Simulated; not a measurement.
# BaHCl: ab initio molecular dynamics

This session takes BaHCl and sets out to run short molecular dynamics at set temperatures.

Program: an electronic-structure code. Level of theory: DFT PBE, scalar-relativistic, plane waves, PAW. These are calculated values, not measurements.

## Step 1: The starting structure

It takes space group P4/nmm (No. 129, tetragonal). The conventional cell has a = 4.408 Å, b = 4.408 Å, c = 7.202 Å, α = 90.00°, β = 90.00°, γ = 90.00°. Ba (site symmetry 4mm) has 4 H at 2.69 Å and 5 Cl at 3.13 to 3.27 Å as nearest neighbours. H (site symmetry -4m2) has 4 Ba at 2.69 Å as nearest neighbours. Around Cl (site symmetry 4mm) lie 5 Ba at 3.13 to 3.27 Å.

Structure file:

```
CELL_PARAMETERS angstrom
4.40800 0.00000 0.00000
0.00000 4.40800 0.00000
0.00000 0.00000 7.20200
ATOMIC_POSITIONS crystal
Ba 0.00000 0.50000 0.21500
Ba 0.50000 0.00000 0.78500
H 0.00000 0.00000 0.00000
H 0.50000 0.50000 0.00000
Cl 0.00000 0.50000 0.65000
Cl 0.50000 0.00000 0.35000
```

Source of the structure: the Crystallography Open Database.

## Step 2: Probe: one point at the start

File input.yaml:

```yaml
crystal:
  lattice:
    - [4.408, 0.0, 0.0]
    - [0.0, 4.408, 0.0]
    - [0.0, 0.0, 7.202]
  atoms:
    - { symbol: Ba, position: [0.0, 0.5, 0.215] }
    - { symbol: Ba, position: [0.5, 0.0, 0.785] }
    - { symbol: H, position: [0.0, 0.0, 0.0] }
    - { symbol: H, position: [0.5, 0.5, 0.0] }
    - { symbol: Cl, position: [0.0, 0.5, 0.65] }
    - { symbol: Cl, position: [0.5, 0.0, 0.35] }
basis:
  ecutwfc: 420
kpoints:
  mp_grid: { grid: [4, 4, 4] }
hamiltonian:
  xc: pbe
scf:
  occupations: { method: gaussian, width: 0.1 }
output:
  forces: true
  stress: true
  eigenvalues: true
```

Command:

```sh
> dft run input.yaml --threads 4 --pin off --max-ram 5120MiB --backend cpu --events-out ev --progress --plain --runs-dir out
```

The log of the run, cut to the lines that bear on the results:

```text
Warning: RAYON_NUM_THREADS=4 ignored (pool sized by the plan → 4); use --threads N
[...]
Pseudopotentials: kind: paw
Pseudopotential: Ba, paw, valence charge 10, recommended cutoff 420 eV (normal), Ba.paw
Pseudopotential: H, paw, valence charge 1, recommended cutoff 420 eV (normal), H.paw
Pseudopotential: Cl, paw, valence charge 7, recommended cutoff 420 eV (normal), Cl.paw
Functional definition: PBE
[...]
Crystal: 6 atoms, lattice volume = 139.938 Å³
Basis set: ecut = 420 eV, 2713 PW (Γ), exchange–correlation on 60×60×100 points (8 copies of the dense FFT grid, shifted against one another)
Bands: 24, of which v1, the nominal top of the filled ones, is band 18 counted from 1 (17 counted from 0)
Symmetry: 16 space group operations
Space group: P4/nmm (ITA 129), of the structure as read, at distance tolerance 5.2e-5 Å
k-points: 18 of 64
[...]
SCF iter   1: F=—  HF=-14099.408742 eV  |F-HF|=—  |Δ(HF+E_count)|=         —  Δρ=9.56e-4  dr2=1.12e-3  ethr=1.77e-3  ⟨swp⟩=9.1  Hψ=2581  notcnv=0
[...]
SCF iter   7: F=-14099.410705 eV  HF=-14099.410705 eV  |F-HF|=1.76e-8  |Δ(HF+E_count)|=   6.12e-8  Δρ=3.05e-6  dr2=2.32e-8  ethr=2.78e-10  ⟨swp⟩=7.7  Hψ=1904  notcnv=0
[...]
SCF converged after 7 iterations
Free energy (F): -14099.410705 eV
[...]
E sigma→0 (E₀):  -14099.410705 eV
Fermi energy:    6.700322 eV
[...]
--- Forces (eV/Å), atoms counted from 1 ---
  atom   1  Ba     0.00000000     0.00000000    -0.37534486
  atom   2  Ba     0.00000000     0.00000000     0.37534486
  atom   3  H      0.00000000     0.00000000    -0.00000000
  atom   4  H      0.00000000     0.00000000     0.00000000
  atom   5  Cl     0.00000000     0.00000000     0.09228902
  atom   6  Cl     0.00000000     0.00000000    -0.09228902
[...]
--- Stress (GPa, compression-positive) ---
        0.273307       0.000000       0.000000
        0.000000       0.273307       0.000000
        0.000000       0.000000       0.910246
  P = ⅓ Tr σ = 0.4856 GPa (4.856 kbar)
--- Band table (eV; the first three rows and the last of 18) ---
  k-point 0: bands = ["-20.7276", "-20.6820", "-9.2399", "-8.8945", "-6.0267", "-5.8964", "-5.8964", "-5.8007", "-5.7649", "-5.7649", "2.2696", "2.6384", "2.6384", "2.9910", "3.1954", "3.1954", "4.2058", "4.7761", "8.9275", "9.5067", "9.9415", "10.0582", "10.0582"]
[...]
```

Run time: 0.9 s. Hardware: 4 threads of Intel Xeon Platinum 8488C (Sapphire Rapids), shared host; peak memory 0.49 GiB.

The cell is taken as given, not relaxed at this level.

## Step 3: Reference: the perfect supercell

File input.yaml:

```yaml
crystal:
  lattice:
    - [-4.408, 4.408, 0.0]
    - [0.0, 0.0, -7.202]
    - [-4.408, -8.816, 0.0]
  atoms:
    - { symbol: Ba, position: [0.5, 0.785, 0.5] }
    - { symbol: Ba, position: [0.8333333333, 0.785, 0.1666666667] }
    - { symbol: Ba, position: [0.1666666667, 0.785, 0.8333333333] }
    - { symbol: Ba, position: [0.0, 0.215, 0.5] }
    - { symbol: Ba, position: [0.3333333333, 0.215, 0.1666666667] }
    - { symbol: Ba, position: [0.6666666667, 0.215, 0.8333333333] }
    - { symbol: H, position: [0.3333333333, 0.0, 0.6666666667] }
    - { symbol: H, position: [0.6666666667, 0.0, 0.3333333333] }
    - { symbol: H, position: [0.0, 0.0, 0.0] }
    - { symbol: H, position: [0.1666666667, 0.0, 0.3333333333] }
    - { symbol: H, position: [0.5, 0.0, 0.0] }
    - { symbol: H, position: [0.8333333333, 0.0, 0.6666666667] }
    - { symbol: Cl, position: [0.5, 0.35, 0.5] }
    - { symbol: Cl, position: [0.8333333333, 0.35, 0.1666666667] }
    - { symbol: Cl, position: [0.1666666667, 0.35, 0.8333333333] }
    - { symbol: Cl, position: [0.0, 0.65, 0.5] }
    - { symbol: Cl, position: [0.3333333333, 0.65, 0.1666666667] }
    - { symbol: Cl, position: [0.6666666667, 0.65, 0.8333333333] }
  symmetry: { detect: false }
basis:
  ecutwfc: 420
kpoints:
  mp_grid: { grid: [2, 2, 2], shift: [0.5, 0.5, 0.5] }
hamiltonian:
  xc: pbe
scf:
  occupations: { method: gaussian, width: 0.1 }
output:
  forces: true
  stress: true
  eigenvalues: true
```

Command:

```sh
> dft run input.yaml --threads 4 --pin off --max-ram 5120MiB --backend cpu --events-out ev --progress --plain --runs-dir out
```

The log of the run, cut to the lines that bear on the results:

```text
Warning: RAYON_NUM_THREADS=4 ignored (pool sized by the plan → 4); use --threads N
[...]
[... 5 set-up lines as earlier in the session ...]
[...]
Crystal: 18 atoms, lattice volume = 419.815 Å³
Basis set: ecut = 420 eV, 8197 PW (Γ), exchange–correlation on 90×100×144 points (8 copies of the dense FFT grid, shifted against one another)
Bands: 72, of which v1, the nominal top of the filled ones, is band 54 counted from 1 (53 counted from 0)
Symmetry: 1 space group operations
k-points: 4 of 8 (time reversal used)
[...]
SCF iter   1: F=—  HF=-42298.247956 eV  |F-HF|=—  |Δ(HF+E_count)|=         —  Δρ=8.41e-4  dr2=1.07e-3  ethr=1.77e-3  ⟨swp⟩=17.8  Hψ=2137  notcnv=0
[...]
SCF iter   6: F=-42298.252561 eV  HF=-42298.252561 eV  |F-HF|=3.11e-9  |Δ(HF+E_count)|=   2.15e-7  Δρ=8.63e-7  dr2=3.86e-9  ethr=9.26e-11  ⟨swp⟩=7.8  Hψ=1076  notcnv=0
[...]
SCF converged after 6 iterations
Free energy (F): -42298.252561 eV
[...]
E sigma→0 (E₀):  -42298.252561 eV
Fermi energy:    6.969938 eV
[...]
--- Forces (eV/Å), atoms counted from 1 ---
  atom   1  Ba     0.00000051     0.00000054    -0.36826075
  atom   2  Ba     0.00000029     0.00000004    -0.36826053
  atom   3  Ba     0.00000011     0.00000008    -0.36826060
  atom   4  Ba    -0.00000010    -0.00000009     0.36826068
  atom   5  Ba    -0.00000060    -0.00000041     0.36826060
  atom   6  Ba    -0.00000040    -0.00000056     0.36826067
  atom   7  H      0.00000017    -0.00000007     0.00013763
  atom   8  H      0.00000013     0.00000000     0.00013770
[...]
--- Stress (GPa, compression-positive) ---
        0.280549      -0.001806      -0.000000
       -0.001806       0.280315       0.000000
       -0.000000       0.000000       0.812808
  P = ⅓ Tr σ = 0.4579 GPa (4.579 kbar)
--- Band table (eV) ---
[...]
```

Run time: 2.4 s. Hardware: 4 threads of Intel Xeon Platinum 8488C (Sapphire Rapids), shared host; peak memory 0.91 GiB.

## Step 4: Dynamics at 450 K

34 steps of 0.25 fs with a Langevin thermostat and barostat, velocities drawn for 450 K, at 1.01 times the reference volume, target pressure 10 GPa.

input.yaml: that of step 3 with these lines changed.

```diff
@@ -2,5 +2,5 @@
   lattice:
-    - [-4.408, 4.408, 0.0]
-    - [0.0, 0.0, -7.202]
-    - [-4.408, -8.816, 0.0]
+    - [-4.4226446259, 4.4226446259, 0.0]
+    - [0.0, 0.0, -7.2259270861]
+    - [-4.4226446259, -8.8452892517, 0.0]
   atoms:
@@ -24,3 +24,2 @@
     - { symbol: Cl, position: [0.6666666667, 0.65, 0.8333333333] }
-  symmetry: { detect: false }
 basis:
@@ -32,3 +31,5 @@
 scf:
-  occupations: { method: gaussian, width: 0.1 }
+  occupations: { method: fermi_dirac, width: 0.0388 }
+  lower_state_search: "off"
+  convergence: { dr2_threshold: 1.0e-07 }
 output:
@@ -36,2 +37,10 @@
   stress: true
-  eigenvalues: true
+md:
+  timestep: 0.25
+  n_steps: 34
+  ensemble: npt_langevin
+  temperature: 450.0
+  initial_velocities: maxwell_boltzmann
+  seed: 37516
+  friction: 0.02
+  pressure: 10.0
```

Command:

```sh
> dft run input.yaml --threads 4 --pin off --max-ram 5120MiB --backend cpu --events-out ev --progress --plain --runs-dir out
```

The log of the run, cut to the lines that bear on the results:

```text
Warning: md: disabling space-group detection — thermal motion breaks the input geometry's symmetry, so no spatial operation reduces the k-mesh or symmetrises the density; time reversal is kept, so that k and −k are solved as one point where they differ and the mesh holds both, and exact [...]
Warning: md.ensemble: scf.convergence.dr2_threshold = 1e-7 eV (the SCF's general default) is looser than the 9e-8 eV advised for a trajectory that moves its cell on the stress, at its friction, temperature and timestep (5e-9 eV for each atom of the cell: 18). What an SCF threshold leaves [...]
Warning: RAYON_NUM_THREADS=4 ignored (pool sized by the plan → 4); use --threads N
[...]
[... 5 set-up lines as earlier in the session ...]
[...]
Crystal: 18 atoms, lattice volume = 424.013 Å³
Basis set: ecut = 420 eV (smoothed over ±3.0 %; plane waves to 437.0 eV, density to 1747.9 eV), 8805 PW (Γ), exchange–correlation on 90×100×144 points (8 copies of the dense FFT grid, shifted against one another)
Bands: 72, of which v1, the nominal top of the filled ones, is band 54 counted from 1 (53 counted from 0)
[... 1 set-up line as earlier in the session ...]
k-points: 4 of 8 (time reversal used)
[...]
SCF iter   1: F=—  HF=-42298.254371 eV  |F-HF|=—  |Δ(HF+E_count)|=         —  Δρ=8.35e-4  dr2=1.07e-3  ethr=1.77e-3  ⟨swp⟩=15.2  Hψ=1956  notcnv=0  defer=2
[...]
md step     0: t =     0.00 fs  T =   425.0 K  F+E_penalty+E_count = -42298.25992380 eV  E_kin = 0.988839 eV  conserved = -42271.04088819 eV  P_inst = 0.3627 GPa  V = 424.0128 Å³  selection 1  (6 SCF iters)
[...]
md step     4: t =     1.00 fs  T =   422.8 K  F+E_penalty+E_count = -42298.25118866 eV  E_kin = 0.983769 eV  conserved = -42271.04089119 eV  P_inst = 0.3818 GPa  V = 423.8347 Å³  selection 1  (5 SCF iters)
md step     5: t =     1.25 fs  T =   417.0 K  F+E_penalty+E_count = -42298.24636821 eV  E_kin = 0.970230 eV  conserved = -42271.04088365 eV  P_inst = 0.3935 GPa  V = 423.6898 Å³  selection 1  (3 SCF iters)
```

## Step 5: More of the same log: dynamics (npt_langevin) at 450 K, volume x 1.01

Output, continued, cut to the lines that bear on the results:

```text
md step     6: t =     1.50 fs  T =   400.0 K  F+E_penalty+E_count = -42298.24065014 eV  E_kin = 0.930614 eV  conserved = -42271.04087934 eV  P_inst = 0.4022 GPa  V = 423.5077 Å³  selection 1  (3 SCF iters)
[...]
md step    13: t =     3.25 fs  T =   321.0 K  F+E_penalty+E_count = -42298.17705257 eV  E_kin = 0.746966 eV  conserved = -42271.04085845 eV  P_inst = 0.5602 GPa  V = 421.5242 Å³  selection 1  (3 SCF iters)
[...]
md step    20: t =     5.00 fs  T =   278.4 K  F+E_penalty+E_count = -42298.08273429 eV  E_kin = 0.647854 eV  conserved = -42271.04084413 eV  P_inst = 0.8659 GPa  V = 418.2738 Å³  selection 1  (5 SCF iters)
[...]
md step    27: t =     6.75 fs  T =   232.0 K  F+E_penalty+E_count = -42297.97022708 eV  E_kin = 0.539805 eV  conserved = -42271.04083777 eV  P_inst = 1.2802 GPa  V = 413.9443 Å³  selection 1  (3 SCF iters)
[...]
  atom   4  Ba    -0.13208991    -0.13404990     0.06136793
  atom   5  Ba    -0.07479847    -0.08178119     0.52957446
  atom   6  Ba     0.04336745     0.01926932     0.43543016
  atom   7  H     -0.29093344     0.23291888     0.38322725
  atom   8  H      0.67087316     0.04312414     0.30067209
[...]
--- Stress (GPa, compression-positive) ---
        1.588882       0.000585       0.155295
        0.000585       1.383319       0.058091
        0.155295       0.058091       2.129329
  P = ⅓ Tr σ = 1.7005 GPa (17.005 kbar)
--- MD trajectory: 34 steps, t = 0.0 → 8.5 fs ---
  final state: T = 224.0 K   F+E_penalty+E_count = -42297.86207930 eV   E_kin = 0.521079 eV
  conserved energy: peak-to-peak 7.142e-5 eV (3.968e-6 eV/atom) over 8.5 fs
  cell: V = 408.4441 Å³ at the end; means of 35 rows, the approach among them: V = 418.5725 Å³, P_inst = 0.8533 GPa
  mean static stress (GPa): xx 0.5163  yy 0.4331  zz 1.0604  yz 0.0229  xz 0.0606  xy -0.0011
  the result is of one more SCF, on plane waves selected at the last cell: its energy does not rank with the rows'
```

It took 59 s on 4 threads of Intel Xeon Platinum 8488C (Sapphire Rapids), shared host; peak memory 1 GiB.

## Step 6: Traces and frames

Step by step (energy changes from step 0; pressure with its kinetic part):

| time (fs) | T (K) | potential (meV/atom) | pressure (GPa) |
| --- | --- | --- | --- |
| 0.0 | 425 | 0.0 | 0.4 |
| 0.2 | 428 | 0.0 | 0.4 |
| 0.5 | 433 | 0.1 | 0.4 |
| 0.8 | 423 | 0.3 | 0.4 |
| 1.0 | 423 | 0.5 | 0.4 |
| 1.2 | 417 | 0.8 | 0.4 |
| 1.5 | 400 | 1.1 | 0.4 |
| 1.8 | 392 | 1.4 | 0.4 |
| 2.0 | 390 | 1.9 | 0.4 |
| 2.2 | 381 | 2.3 | 0.5 |
| 2.5 | 371 | 2.8 | 0.5 |
| 2.8 | 363 | 3.4 | 0.5 |
| 3.0 | 342 | 4.0 | 0.5 |
| 3.2 | 321 | 4.6 | 0.6 |
| 3.5 | 312 | 5.3 | 0.6 |
| 3.8 | 311 | 6.0 | 0.6 |
| 4.0 | 296 | 6.7 | 0.7 |
| 4.2 | 283 | 7.5 | 0.7 |
| 4.5 | 283 | 8.3 | 0.8 |
| 4.8 | 270 | 9.0 | 0.8 |
| 5.0 | 278 | 9.8 | 0.9 |
| 5.2 | 276 | 10.7 | 0.9 |
| 5.5 | 263 | 11.5 | 1.0 |
| 5.8 | 254 | 12.4 | 1.0 |
| 6.0 | 259 | 13.3 | 1.1 |
| 6.2 | 266 | 14.2 | 1.2 |
| 6.5 | 252 | 15.1 | 1.2 |
| 6.8 | 232 | 16.1 | 1.3 |
| 7.0 | 222 | 17.0 | 1.3 |
| 7.2 | 210 | 18.0 | 1.4 |
| 7.5 | 198 | 18.9 | 1.5 |
| 7.8 | 202 | 19.7 | 1.6 |
| 8.0 | 210 | 20.5 | 1.7 |
| 8.2 | 225 | 21.3 | 1.8 |
| 8.5 | 224 | 22.1 | 1.8 |

Frames as positions (Å) and forces (eV/Å):

```xyz
18
Lattice="-4.397 4.397 0.000 0.000 0.000 -7.183 -4.397 -8.793 0.000" Properties=species:S:1:pos:R:3:forces:R:3 pbc="T T T" time_fs=5.8 T_K=254
Ba   -4.400   -2.196   -5.649    0.104   -0.049   -0.336
Ba   -4.410    2.190   -5.636   -0.044   -0.013   -0.293
Ba   -4.396   -6.594   -5.642    0.014    0.047   -0.336
Ba   -2.188   -4.385   -1.543   -0.062   -0.107    0.126
Ba   -2.198   -0.001   -1.560   -0.086   -0.057    0.469
Ba   -6.599   -4.408   -1.544    0.046    0.029    0.412
H    -4.298   -4.511   -0.139   -0.269    0.151    0.306
H    -4.613   -0.051   -0.066    0.526    0.060    0.242
H    -0.055    0.136    0.001    0.106   -0.245   -0.032
H    -2.068   -2.238    0.024   -0.279    0.138   -0.060
H    -2.325    2.086    0.087    0.239    0.182   -0.176
H    -6.469   -2.210   -0.006   -0.229   -0.061    0.021
Cl   -4.382   -2.199   -2.474   -0.020   -0.010   -0.048
Cl   -4.369    2.197   -2.524   -0.013    0.048    0.144
Cl   -4.387   -6.592   -2.504   -0.052   -0.062    0.042
Cl   -2.199   -4.384   -4.663   -0.014   -0.060   -0.129
Cl   -2.193   -0.006   -4.649   -0.051   -0.019   -0.173
Cl   -6.618   -4.397   -4.657    0.084    0.027   -0.179
18
Lattice="-4.368 4.368 0.000 0.000 0.000 -7.136 -4.368 -8.736 0.000" Properties=species:S:1:pos:R:3:forces:R:3 pbc="T T T" time_fs=8.5 T_K=224
Ba   -4.371   -2.179   -5.618    0.119   -0.067   -0.314
Ba   -4.389    2.176   -5.597    0.015   -0.019   -0.248
Ba   -4.365   -6.550   -5.609   -0.013    0.046   -0.315
Ba   -2.168   -4.354   -1.535   -0.132   -0.134    0.061
Ba   -2.183   -0.001   -1.555   -0.075   -0.082    0.530
Ba   -6.556   -4.383   -1.535    0.043    0.019    0.435
H    -4.270   -4.531   -0.177   -0.291    0.233    0.383
H    -4.629   -0.050   -0.064    0.671    0.043    0.301
H    -0.058    0.160   -0.002    0.112   -0.308   -0.046
H    -2.016   -2.250    0.050   -0.411    0.194   -0.144
H    -2.341    2.023    0.103    0.317    0.252   -0.217
H    -6.419   -2.201   -0.004   -0.245   -0.060    0.019
Cl   -4.349   -2.183   -2.442   -0.031   -0.016   -0.073
Cl   -4.328    2.185   -2.511   -0.039    0.041    0.190
Cl   -4.351   -6.547   -2.482   -0.069   -0.083    0.013
Cl   -2.182   -4.347   -4.633   -0.031   -0.094   -0.141
Cl   -2.175   -0.012   -4.609   -0.073   -0.016   -0.226
Cl   -6.587   -4.375   -4.627    0.133    0.052   -0.210
```

Pair distribution functions g(r) over the second half, up to half the cell's height:

| r (Å) | Ba-H | H-H |
| --- | --- | --- |
| 2.35 | 0.0 | 0.0 |
| 2.45 | 1.5 | 0.0 |
| 2.55 | 7.0 | 0.0 |
| 2.65 | 9.3 | 0.0 |
| 2.75 | 8.8 | 0.4 |
| 2.85 | 4.1 | 3.5 |

## Step 7: The last frame on a finer mesh

File input.yaml:

```yaml
crystal:
  lattice:
    - [-4.3678390553, 4.3678390553, 0.0]
    - [0.0, 0.0, -7.1363831388]
    - [-4.3678390553, -8.7356781105, 0.0]
  atoms:
    - { symbol: Ba, position: [0.50078775, 0.787178676, 0.4998876012] }
    - { symbol: Ba, position: [0.8359902026, 0.7843131512, 0.1689445403] }
    - { symbol: Ba, position: [0.1662881051, 0.7859141466, 0.8329876533] }
    - { symbol: Ba, position: [0.9985749448, 0.2150380086, 0.4976761582] }
    - { symbol: Ba, position: [0.3331605647, 0.2178757053, 0.1666680567] }
    - { symbol: Ba, position: [0.6661707694, 0.2151244549, 0.8348529493] }
    - { symbol: H, position: [0.3058957539, 0.024732641, 0.6716660285] }
    - { symbol: H, position: [0.7027686566, 0.0089579143, 0.3570713277] }
    - { symbol: H, position: [0.0210622645, 0.0002283482, 0.9922354642] }
    - { symbol: H, position: [0.1359335678, 0.9929661139, 0.325519394] }
    - { symbol: H, position: [0.5117312249, 0.985565175, 0.024238165] }
    - { symbol: H, position: [0.8117995779, 0.0006041025, 0.657849883] }
    - { symbol: Cl, position: [0.4972472903, 0.3422462034, 0.4985510415] }
    - { symbol: Cl, position: [0.8274182828, 0.3518854768, 0.1635732393] }
    - { symbol: Cl, position: [0.1645037725, 0.3477713024, 0.8317425529] }
    - { symbol: Cl, position: [0.0013394104, 0.649211879, 0.4983200525] }
    - { symbol: Cl, position: [0.3310920695, 0.6457920062, 0.1668875553] }
    - { symbol: Cl, position: [0.6714532062, 0.648427341, 0.8365155372] }
basis:
  ecutwfc: 420
kpoints:
  mp_grid: { grid: [4, 4, 4] }
hamiltonian:
  xc: pbe
scf:
  occupations: { method: fermi_dirac, width: 0.0388 }
output:
  forces: true
  stress: true
  eigenvalues: true
  populations: true
```

Command:

```sh
> dft run input.yaml --threads 4 --pin off --max-ram 5120MiB --backend cpu --events-out ev --progress --plain --runs-dir out
```

The log of the run, cut to the lines that bear on the results:

```text
Warning: RAYON_NUM_THREADS=4 ignored (pool sized by the plan → 4); use --threads N
[...]
[... 5 set-up lines as earlier in the session ...]
[...]
Crystal: 18 atoms, lattice volume = 408.444 Å³
Basis set: ecut = 420 eV, 7959 PW (Γ), exchange–correlation on 90×96×144 points (8 copies of the dense FFT grid, shifted against one another)
Bands: 72, of which v1, the nominal top of the filled ones, is band 54 counted from 1 (53 counted from 0)
[... 1 set-up line as earlier in the session ...]
Space group: P1 (ITA 1), of the structure as read, at distance tolerance 7.4e-5 Å
k-points: 36 of 64 (time reversal used)
[...]
  atom   5  Ba    -0.07408989    -0.08015017     0.53901608
  atom   6  Ba     0.04325162     0.01900757     0.44310731
  atom   7  H     -0.29115429     0.23294494     0.38235034
  atom   8  H      0.67197151     0.04153711     0.30028822
[...]
--- Stress (GPa, compression-positive) ---
        1.575311       0.004135       0.153953
        0.004135       1.370829       0.056426
        0.153953       0.056426       2.243724
  P = ⅓ Tr σ = 1.7300 GPa (17.300 kbar)
--- Band table (eV; the first three rows and the last of 36) ---
[...]
--- Löwdin populations: 18 sites ---
  site symbol       q [e]
     0     Ba      8.3604
     1     Ba      8.3625
     2     Ba      8.3640
     3     Ba      8.3604
     4     Ba      8.3594
     5     Ba      8.3606
     6      H      1.6806
     7      H      1.6833
     8      H      1.6826
     9      H      1.6818
    10      H      1.6821
    11      H      1.6836
    12     Cl      7.7176
    13     Cl      7.7165
    14     Cl      7.7179
    15     Cl      7.7180
    16     Cl      7.7167
    17     Cl      7.7160
  spilling = 0.013295 (of n_electrons = 108.000000)
```

Wall time 21 s (4 threads of Intel Xeon Platinum 8488C (Sapphire Rapids), shared host); peak memory 1.5 GiB.

Site by site:

| atom | Löwdin electrons |
| --- | --- |
| Ba1 | 8.36 |
| Ba2 | 8.36 |
| Ba3 | 8.36 |
| Ba4 | 8.36 |
| Ba5 | 8.36 |
| Ba6 | 8.36 |
| H7 | 1.68 |
| H8 | 1.68 |
| H9 | 1.68 |
| H10 | 1.68 |
| H11 | 1.68 |
| H12 | 1.68 |
| Cl13 | 7.72 |
| Cl14 | 7.72 |
| Cl15 | 7.72 |
| Cl16 | 7.72 |
| Cl17 | 7.72 |
| Cl18 | 7.72 |

The Löwdin counts miss 1.44 of the 108 electrons, which the atomic orbitals do not span, so they are no charges.

Against the trajectory's mesh the free energy moves by +1.2 meV/atom and the forces by up to 0.011 eV/Å.

## Step 8: Summary of results

| quantity | value |
| --- | --- |
| mean temperature, second half (450 K run) | 245 K, spread 29 K |
| mean pressure, second half (450 K run) | 1.2 GPa |
| mean potential energy above the perfect cell (450 K run) | 14 meV/atom |
| mean volume, second half (450 K run) | 23.04 Å³/atom |
| mean square move, first to last frame (450 K run) | Ba 0.00, Cl 0.00, H 0.05 Å² |

**Reading.** Over the second half of the 450 K run the temperature averages 245 K, with a standard deviation of 29 K. The coarse mesh of the trajectory leaves force errors of up to 0.01 eV/Å. Runs this short are not equilibrated, so the means are rough.
